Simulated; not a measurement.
# Pd in [Kr] 4d10: an all-electron calculation

Wanted: eigenvalues, radial structure and energy terms of neutral palladium.

The numbers are computed with a radial shooting solver on a logarithmic mesh, Libxc functionals (scalar-relativistic Kohn-Sham, PBEsol, spin-unpolarised, spherical densities, point nucleus), except any that are marked as measured or tabulated.

### 1 What is computed

```
element       : palladium (Z = 46)
charge        : 0
electrons     : 46
configuration : [Kr] 4d10
```

The outer shells:

Pd
```
[Kr] core
4d [↑↓][↑↓][↑↓][↑↓][↑↓]
```

### 2 The calculation

Settings of this run:

```text
Z 46
configuration [Kr] 4d10 5s0 5p0 4f0 5d0
relativity scalar-relativistic
functional pbe_sol,pbe_sol
spin unpolarised
nucleus point
c 137.035999084
```

Started as:

```sh
python run_ks.py task.json out
```

All runs below come from this command, one after another.

What does the calculation give?

**Answer**, as computed:

| quantity | value |
| --- | --- |
| total energy | -5043.43224 hartree |
| exchange-correlation share of it | 2.80 % |
| −T/E | 1.0372 |
| highest occupied level | 4d, -4.051 eV |
| most extended occupied level | 4d, <r> = 1.59 bohr |
| radius at density 0.001 e/bohr³ | 4.07 bohr |
| maxima of the radial density | 4 |
| ionisation energy, NIST | 8.337 (exp.) eV |

**Reading.** The radial density shows 4 maxima for 4 occupied principal shells. Relativity lifts −T/E to 1.037. The top level binds by 4.051 eV, 49 % of the NIST ionisation energy of 8.337 eV; the potential of a semilocal functional falls off too fast, so its top eigenvalue is too shallow. 

**Sources of the measured values.**

NIST reports: ionisation energy of Pd 8.33684 eV.

The run behind this took 0.12 s of wall time on one thread of Arm Neoverse V2. The host was shared with other jobs, which can slow a run.
